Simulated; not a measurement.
# Cr4GaCuS8: the cost of one run


## Step 1: The system as given

Symmetry: F-43m, No. 216, cubic system. Conventional cell: a = 9.987 Å, b = 9.987 Å, c = 9.987 Å, α = 90.00°, β = 90.00°, γ = 90.00°. Cr (site symmetry 3m) has 6 S at 2.37 to 2.45 Å as nearest neighbours. Around Ga (site symmetry -43m) lie 4 S at 2.33 Å. Around Cu (site symmetry -43m) lie 4 S at 2.31 Å. Around S (site symmetry 3m) lie 1 Cu at 2.31 Å and 3 Cr at 2.37 Å. S (site symmetry 3m) is surrounded by 1 Ga at 2.33 Å and 3 Cr at 2.45 Å.

As a file:

```
Cr Ga Cu S
1.0
     0.00000    4.99327    4.99327
     4.99327    0.00000    4.99327
     4.99327    4.99327    0.00000
Cr Ga Cu S
4 1 1 8
Direct
  0.87879 0.87879 0.36363
  0.36363 0.87879 0.87879
  0.87879 0.87879 0.87879
  0.87879 0.36363 0.87879
  0.50000 0.50000 0.50000
  0.25000 0.25000 0.25000
  0.11629 0.11629 0.65114
  0.65114 0.11629 0.11629
  0.11629 0.11629 0.11629
  0.11629 0.65114 0.11629
  0.63448 0.63448 0.09657
  0.09657 0.63448 0.63448
  0.63448 0.63448 0.63448
  0.63448 0.09657 0.63448
```

Starting moments: Cr 3.00 μB.

## Step 2: First run, at the start cell

The input, input.yaml:

```yaml
crystal:
  lattice:
    - [0.0, 4.993274, 4.993274]
    - [4.993274, 0.0, 4.993274]
    - [4.993274, 4.993274, 0.0]
  atoms:
    - { symbol: Cr, position: [0.87878833, 0.87878833, 0.363635], spin: 3.0 }
    - { symbol: Cr, position: [0.363635, 0.87878833, 0.87878833], spin: 3.0 }
    - { symbol: Cr, position: [0.87878833, 0.87878833, 0.87878833], spin: 3.0 }
    - { symbol: Cr, position: [0.87878833, 0.363635, 0.87878833], spin: 3.0 }
    - { symbol: Ga, position: [0.5, 0.5, 0.5] }
    - { symbol: Cu, position: [0.25, 0.25, 0.25] }
    - { symbol: S, position: [0.116288, 0.116288, 0.651136] }
    - { symbol: S, position: [0.651136, 0.116288, 0.116288] }
    - { symbol: S, position: [0.116288, 0.116288, 0.116288] }
    - { symbol: S, position: [0.116288, 0.651136, 0.116288] }
    - { symbol: S, position: [0.63447667, 0.63447667, 0.09657] }
    - { symbol: S, position: [0.09657, 0.63447667, 0.63447667] }
    - { symbol: S, position: [0.63447667, 0.63447667, 0.63447667] }
    - { symbol: S, position: [0.63447667, 0.09657, 0.63447667] }
basis:
  ecutwfc: 420
  ecutrho_ratio: 4
kpoints:
  mp_grid: { grid: [4, 4, 4] }
hamiltonian:
  xc: pbe
scf:
  occupations: { method: gaussian, width: 0.05 }
output:
  forces: true
  stress: true
  eigenvalues: true
  populations: true
magnetization:
  spin_polarized: true
relax:
  f_tol: 0.03
  max_steps: 60
  cell: { stress_tol: 0.3 }
```

The run is started by

```
> dft run input.yaml --threads 8 --pin off --max-ram 22528MiB --backend cpu --events-out ev --progress --plain --runs-dir out
```

What time and memory should one allow on 8 threads of Intel Xeon 6975P-C (Granite Rapids), shared host?

About 11 s, with a peak of 1.4 GiB.
